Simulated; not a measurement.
# H4C: a sublattice displacement scan, part 2 of 2

Aim: for H4C, map the energy as every C atom is pushed off its site.

DFT LDA, scalar-relativistic, plane waves, PAW. The steps go on from the part before.

## Step 9: At x = 0.125 Å

input.yaml reads:

```yaml
crystal:
  lattice:
    - [-2.4789246809, 2.4789246809, 2.4789246809]
    - [2.4789246809, -2.4789246809, 2.4789246809]
    - [2.4789246809, 2.4789246809, -2.4789246809]
  atoms:
    - { symbol: H, position: [0.0, 0.0, 0.74631287] }
    - { symbol: H, position: [0.74631287, 0.0, 0.0] }
    - { symbol: H, position: [0.0, 0.74631287, 0.0] }
    - { symbol: H, position: [0.25368713, 0.25368713, 0.25368713] }
    - { symbol: C, position: [0.025212545, 0.025212545, 0.0] }
basis:
  ecutwfc: 420
kpoints:
  mp_grid: { grid: [6, 6, 6] }
hamiltonian:
  xc: lda
scf:
  occupations: { method: gaussian, width: 0.05 }
output:
  forces: true
  stress: true
  eigenvalues: true
```

Command:

```bash
$ dft run input.yaml --threads 1 --pin off --max-ram 1228MiB --backend cpu --events-out ev --progress --plain --runs-dir out
```

What it wrote:

```text
Warning: RAYON_NUM_THREADS=1 ignored (pool sized by the plan → 1); use --threads N
Engine: dft, x86_64-unknown-linux-gnu
Pseudopotentials: kind: paw
Pseudopotential: H, paw, valence charge 1, recommended cutoff 420 eV (normal), H.paw
Pseudopotential: C, paw, valence charge 4, recommended cutoff 420 eV (normal), C.paw
Functional definition: SPW92
  exchange = slater_x
  correlation = pw_c
Crystal: 5 atoms, lattice volume = 60.933 Å³
Basis set: ecut = 420 eV, 1205 PW (Γ)
Bands: 9, of which v1, the nominal top of the filled ones, is band 4 counted from 1 (3 counted from 0)
Symmetry: 4 space group operations
Space group: Fmm2 (ITA 42), of the structure as read, at distance tolerance 3.9e-5 Å
k-points: 46 of 216 (time reversal used)
Non-local potential: H, projectors of the file, l = 0: 2, l = 1: 1
Non-local potential: C, projectors of the file, l = 0: 2, l = 1: 2, l = 2: 1
PAW form: soft (Blöchl's): semilocal exchange-correlation on the pseudo side does not see the compensation charge
PAW frozen core: C, regenerated for the run's functional, and the local potential with it (the file was generated under x = pbe(κ = 0.804, μ = 0.2195149727645171), c = pbe(β = 0.06672455060314922))
PAW one-centre angular grid: H, 110 points (default); XC on 64 Gauss nodes
PAW one-centre angular grid: C, 110 points (default); XC on 64 Gauss nodes
Initial density: superposition of atomic densities (neutral atoms: chi_scale 0, normalization atom), corrected by the library's trained network
Initial wavefunctions: pseudopotential atomic-orbital guess
Functional: x = slater, c = lda
SCF iter   1: F=—  HF=-305.909708 eV  |F-HF|=—  |Δ(HF+E_count)|=         —  Δρ=8.34e-3  dr2=2.19e-2  ethr=1.77e-3  ⟨swp⟩=5.6  Hψ=2765  notcnv=0
preconditioner: auto → none  [insulator: Δε(μ)=6.376 eV  Ē_g=14.109 eV  σ=0.050 eV  W_gap=1.00  n_scr=12 (ndim 8)  ℏωp=13.5 eV  f_vac=0.230  D(μ)=0.00/eV (n_scr^D=0)  ε∞_Penn≈1.9]
SCF iter   2: F=—  HF=-305.903353 eV  |F-HF|=—  |Δ(HF+E_count)|=   6.35e-3  Δρ=2.67e-3  dr2=2.82e-3  ethr=2.74e-4  ⟨swp⟩=2.6  Hψ=1008  notcnv=0  defer=14
SCF iter   3: F=—  HF=-305.902563 eV  |F-HF|=—  |Δ(HF+E_count)|=   7.90e-4  Δρ=1.01e-3  dr2=5.02e-4  ethr=3.53e-5  ⟨swp⟩=2.2  Hψ=555  notcnv=0
automatic band count: iteration 3 solves 8 bands in place of 9: the levels show a gap, and the empty bands left out lie too high to hold charge; the band table lists the bands solved (type scf.n_extra_bands for more)
SCF iter   4: F=—  HF=-305.902409 eV  |F-HF|=—  |Δ(HF+E_count)|=   1.54e-4  Δρ=1.05e-4  dr2=2.74e-6  ethr=6.27e-6  ⟨swp⟩=2.0  Hψ=526  notcnv=0
SCF iter   5: F=—  HF=-305.902413 eV  |F-HF|=—  |Δ(HF+E_count)|=   3.65e-6  Δρ=2.70e-5  dr2=2.92e-7  ethr=3.42e-8  ⟨swp⟩=2.2  Hψ=543  notcnv=0
SCF iter   6: F=-305.902413 eV  HF=-305.902413 eV  |F-HF|=1.53e-8  |Δ(HF+E_count)|=   2.58e-8  Δρ=5.33e-6  dr2=1.94e-8  ethr=1.25e-9  ⟨swp⟩=6.1  Hψ=1947  notcnv=0
SCF 1 converged in 6 iterations: F = -305.902413 eV  dr2 = 1.94e-8
SCF converged after 6 iterations
Free energy (F): -305.902413 eV
Harris-Foulkes:  -305.902413 eV  (|F-HF|=1.53e-8)
Internal energy: -305.902413 eV  (E = F + TS)
E sigma→0 (E₀):  -305.902413 eV
Fermi energy:    -2.535187 eV
--- Per-component energies (eV) ---
  E_band       = -70.424852
  E_kinetic    = 145.592760
  E_local      = -366.560004  (includes V_loc(G=0)·N_el)
  E_nonlocal   = 35.259815
  E_hartree    = 115.009004
  E_xc         = -81.977767
  E_vxc        = -104.080267  (∫ρ·V_xc dr)
  E_paw        = -94.234468  (= ΣΔE_a)
  E_vpaw       = -10.647892  (= ΣTr[D̂ρ^β])
  E_aug_tail   = -0.005080  (compensation charges beyond the density's cutoff)
  E_ewald      = -59.049506
  E_core_change = 0.062833  (= ΣΔE_core)
  E_smearing   = -0.000000  (= −TS)
  E_closure    = 0.000000  (closes the sum)
  Σ components = -305.902413   (vs F -305.902413, Δ=0.00e0)
--- Forces (eV/Å), atoms counted from 1 ---
  atom   1  H     -1.63932464    -1.63932464     1.83028255
  atom   2  H     -0.69333440     0.69333440     1.25841819
  atom   3  H      0.69333440    -0.69333440     1.25841819
  atom   4  H      1.63932464     1.63932464     1.83028255
  atom   5  C      0.00000000    -0.00000000    -6.17747331
  max |Σ_I F_I| component: 7.18e-5 eV/Å
--- Stress (GPa, compression-positive) ---
        2.469981       7.737292      -0.000000
        7.737292       2.469981       0.000000
       -0.000000       0.000000      -0.793238
  P = ⅓ Tr σ = 1.3822 GPa (13.822 kbar)
--- Band table (eV; the first three rows and the last of 46) ---
  k-point 0: bands = ["-14.6716", "-7.4456", "-6.4683", "-5.7552", "0.6849", "4.8816", "5.6148", "6.3661"]
  k-point 1: bands = ["-14.6158", "-7.6186", "-6.5377", "-5.7585", "1.0667", "4.5373", "5.1504", "6.8997"]
  k-point 2: bands = ["-14.4993", "-7.9502", "-6.6738", "-5.7662", "1.9209", "4.0097", "4.2357", "8.2715"]
  k-point 45: bands = ["-14.2850", "-7.9161", "-7.0566", "-6.4714", "3.7577", "3.8349", "6.5498", "6.7394"]
```

Wall time 1.2 s (1 thread of an x86-64 CPU, shared host); peak memory 0.36 GiB.

## Step 10: Point x = 0.075 Å

input.yaml, as its differences from that of step 9:

```diff
@@ -10,3 +10,3 @@
     - { symbol: H, position: [0.25368713, 0.25368713, 0.25368713] }
-    - { symbol: C, position: [0.025212545, 0.025212545, 0.0] }
+    - { symbol: C, position: [0.015127527, 0.015127527, 0.0] }
 basis:
```

Command:

```bash
$ dft run input.yaml --threads 1 --pin off --max-ram 1228MiB --backend cpu --events-out ev --progress --plain --runs-dir out
```

What it wrote:

```text
Warning: RAYON_NUM_THREADS=1 ignored (pool sized by the plan → 1); use --threads N
[... 7 set-up lines as earlier in the session ...]
Crystal: 5 atoms, lattice volume = 60.933 Å³
Basis set: ecut = 420 eV, 1205 PW (Γ)
Bands: 9, of which v1, the nominal top of the filled ones, is band 4 counted from 1 (3 counted from 0)
[... 2 set-up lines as earlier in the session ...]
k-points: 46 of 216 (time reversal used)
[... 9 set-up lines as earlier in the session ...]
SCF iter   1: F=—  HF=-306.159177 eV  |F-HF|=—  |Δ(HF+E_count)|=         —  Δρ=8.11e-3  dr2=2.04e-2  ethr=1.77e-3  ⟨swp⟩=5.7  Hψ=2779  notcnv=0
preconditioner: auto → none  [insulator: Δε(μ)=6.714 eV  Ē_g=14.150 eV  σ=0.050 eV  W_gap=1.00  n_scr=12 (ndim 8)  ℏωp=13.5 eV  f_vac=0.234  D(μ)=0.00/eV (n_scr^D=0)  ε∞_Penn≈1.9]
SCF iter   2: F=—  HF=-306.153111 eV  |F-HF|=—  |Δ(HF+E_count)|=   6.07e-3  Δρ=2.65e-3  dr2=2.68e-3  ethr=2.55e-4  ⟨swp⟩=2.2  Hψ=970  notcnv=0  defer=5
SCF iter   3: F=—  HF=-306.152302 eV  |F-HF|=—  |Δ(HF+E_count)|=   8.09e-4  Δρ=9.27e-4  dr2=4.50e-4  ethr=3.35e-5  ⟨swp⟩=2.1  Hψ=548  notcnv=0
automatic band count: iteration 3 solves 8 bands in place of 9: the levels show a gap, and the empty bands left out lie too high to hold charge; the band table lists the bands solved (type scf.n_extra_bands for more)
SCF iter   4: F=—  HF=-306.152159 eV  |F-HF|=—  |Δ(HF+E_count)|=   1.43e-4  Δρ=9.72e-5  dr2=2.19e-6  ethr=5.63e-6  ⟨swp⟩=2.0  Hψ=521  notcnv=0
SCF iter   5: F=—  HF=-306.152161 eV  |F-HF|=—  |Δ(HF+E_count)|=   2.72e-6  Δρ=2.83e-5  dr2=3.63e-7  ethr=2.74e-8  ⟨swp⟩=2.3  Hψ=550  notcnv=0
SCF iter   6: F=-306.152161 eV  HF=-306.152161 eV  |F-HF|=2.64e-9  |Δ(HF+E_count)|=   7.17e-8  Δρ=2.52e-6  dr2=4.21e-9  ethr=1.25e-9  ⟨swp⟩=6.0  Hψ=1945  notcnv=0
SCF 1 converged in 6 iterations: F = -306.152161 eV  dr2 = 4.21e-9
SCF converged after 6 iterations
Free energy (F): -306.152161 eV
Harris-Foulkes:  -306.152161 eV  (|F-HF|=2.64e-9)
Internal energy: -306.152161 eV  (E = F + TS)
E sigma→0 (E₀):  -306.152161 eV
Fermi energy:    -2.678427 eV
--- Per-component energies (eV) ---
  E_band       = -70.390577
  E_kinetic    = 145.590345
  E_local      = -366.824478  (includes V_loc(G=0)·N_el)
  E_nonlocal   = 35.141490
  E_hartree    = 115.239659
  E_xc         = -82.020460
  E_vxc        = -104.138107  (∫ρ·V_xc dr)
  E_paw        = -94.220152  (= ΣΔE_a)
  E_vpaw       = -10.633073  (= ΣTr[D̂ρ^β])
  E_aug_tail   = -0.005078  (compensation charges beyond the density's cutoff)
  E_ewald      = -59.116321
  E_core_change = 0.062833  (= ΣΔE_core)
  E_smearing   = -0.000000  (= −TS)
  E_closure    = 0.000000  (closes the sum)
  Σ components = -306.152161   (vs F -306.152161, Δ=0.00e0)
--- Forces (eV/Å), atoms counted from 1 ---
  atom   1  H     -0.99103440    -0.99103440     1.17532096
  atom   2  H     -0.40033319     0.40033319     0.71767657
  atom   3  H      0.40033319    -0.40033319     0.71767657
  atom   4  H      0.99103440     0.99103440     1.17532096
  atom   5  C      0.00000000    -0.00000000    -3.78608979
  max |Σ_I F_I| component: 9.47e-5 eV/Å
--- Stress (GPa, compression-positive) ---
        1.303389       4.614524      -0.000000
        4.614524       1.303389       0.000000
       -0.000000       0.000000       0.118324
  P = ⅓ Tr σ = 0.9084 GPa (9.084 kbar)
--- Band table (eV; the first three rows and the last of 46) ---
  k-point 0: bands = ["-14.6534", "-7.0866", "-6.5288", "-6.0675", "0.7106", "5.2077", "5.6534", "6.1053"]
  k-point 1: bands = ["-14.5976", "-7.2773", "-6.5984", "-6.0708", "1.1201", "4.8324", "5.2379", "6.6326"]
  k-point 2: bands = ["-14.4810", "-7.6390", "-6.7338", "-6.0788", "2.0271", "4.2720", "4.3535", "8.0210"]
  k-point 45: bands = ["-14.2646", "-7.5995", "-7.1139", "-6.7284", "3.8113", "3.8388", "6.7080", "6.7964"]
```

Run time: 1.1 s. Hardware: 1 thread of an x86-64 CPU, shared host; peak memory 0.36 GiB.

## Step 11: Point x = 0.025 Å

input.yaml, as its differences from that of step 10:

```diff
@@ -10,3 +10,3 @@
     - { symbol: H, position: [0.25368713, 0.25368713, 0.25368713] }
-    - { symbol: C, position: [0.015127527, 0.015127527, 0.0] }
+    - { symbol: C, position: [0.005042509, 0.005042509, 0.0] }
 basis:
```

Command:

```bash
$ dft run input.yaml --threads 1 --pin off --max-ram 1228MiB --backend cpu --events-out ev --progress --plain --runs-dir out
```

What it wrote:

```text
[... 31 lines left out ...]
SCF 1 converged in 6 iterations: F = -306.279023 eV  dr2 = 1.18e-9
SCF converged after 6 iterations
Free energy (F): -306.279023 eV
Harris-Foulkes:  -306.279023 eV  (|F-HF|=4.67e-10)
Internal energy: -306.279023 eV  (E = F + TS)
E sigma→0 (E₀):  -306.279023 eV
Fermi energy:    -2.835706 eV
--- Per-component energies (eV) ---
  E_band       = -70.372455
  E_kinetic    = 145.586413
  E_local      = -366.949339  (includes V_loc(G=0)·N_el)
  E_nonlocal   = 35.081004
  E_hartree    = 115.353373
  E_xc         = -82.041604
  E_vxc        = -104.166773  (∫ρ·V_xc dr)
  E_paw        = -94.212538  (= ΣΔE_a)
  E_vpaw       = -10.625142  (= ΣTr[D̂ρ^β])
  E_aug_tail   = -0.005078  (compensation charges beyond the density's cutoff)
  E_ewald      = -59.154086
  E_core_change = 0.062833  (= ΣΔE_core)
  E_smearing   = -0.000000  (= −TS)
  E_closure    = -0.000000  (closes the sum)
  Σ components = -306.279023   (vs F -306.279023, Δ=0.00e0)
--- Forces (eV/Å), atoms counted from 1 ---
  atom   1  H     -0.43597343    -0.43597343     0.51629704
  atom   2  H     -0.02630791     0.02630791     0.12131923
  atom   3  H      0.02630791    -0.02630791     0.12131923
  atom   4  H      0.43597343     0.43597343     0.51629704
  atom   5  C      0.00000000    -0.00000000    -1.27526500
  max |Σ_I F_I| component: 3.25e-5 eV/Å
--- Stress (GPa, compression-positive) ---
        0.708761       1.533075      -0.000000
        1.533075       0.708761       0.000000
       -0.000000       0.000000       0.576535
  P = ⅓ Tr σ = 0.6647 GPa (6.647 kbar)
--- Band table (eV; the first three rows and the last of 46) ---
  k-point 0: bands = ["-14.6441", "-6.7352", "-6.5596", "-6.3947", "0.7233", "5.5229", "5.6727", "5.8232"]
  k-point 1: bands = ["-14.5883", "-6.9456", "-6.6294", "-6.3981", "1.1611", "5.1140", "5.3102", "6.3443"]
  k-point 2: bands = ["-14.4719", "-7.3397", "-6.7640", "-6.4061", "2.1188", "4.4633", "4.5204", "7.7366"]
  k-point 45: bands = ["-14.2541", "-7.2942", "-7.1431", "-7.0032", "3.8378", "3.8409", "6.7957", "6.8131"]
```

Wall time 1.1 s (1 thread of an x86-64 CPU, shared host); peak memory 0.36 GiB.

## Step 12: The scan collected

All points in order; energies are free energies above the reference cell:

```tsv
x (Å)	ΔE (meV/cell)	force on the moved atoms (eV/Å)	pressure (GPa)	gap on the mesh (eV)
-0.200	979.1	9.366	2.5	5.94
-0.100	252.7	5.002	1.1	6.61
0.000	0.0	0.000	0.6	7.29
0.025	16.0	-1.275	0.7	7.12
0.050	63.7	-2.541	0.8	6.95
0.075	142.8	-3.786	0.9	6.78
0.125	392.6	-6.178	1.4	6.44
0.150	561.2	-7.303	1.7	6.27
0.175	757.2	-8.369	2.1	6.10
```

Not run, since symmetry makes them alike: 0.200 repeats -0.200, -0.150 repeats 0.150, 0.100 repeats -0.100, -0.050 repeats 0.050. Energy, pressure and gap are the same there.

## Step 13: Summary of results

The summary covers parts 1 to 2.

| quantity | value |
| --- | --- |
| force constant along x, from the points at -0.100, 0 and 0.025 Å | 50.81 eV/Å² |

The restoring force grows by 50.81 eV/Å per Å near the site; for the mass of C against a rigid frame that is a vibration of about 1073 cm⁻¹. No sampled point lies below the undisturbed cell. The gap on the mesh stays between 5.94 and 7.29 eV.
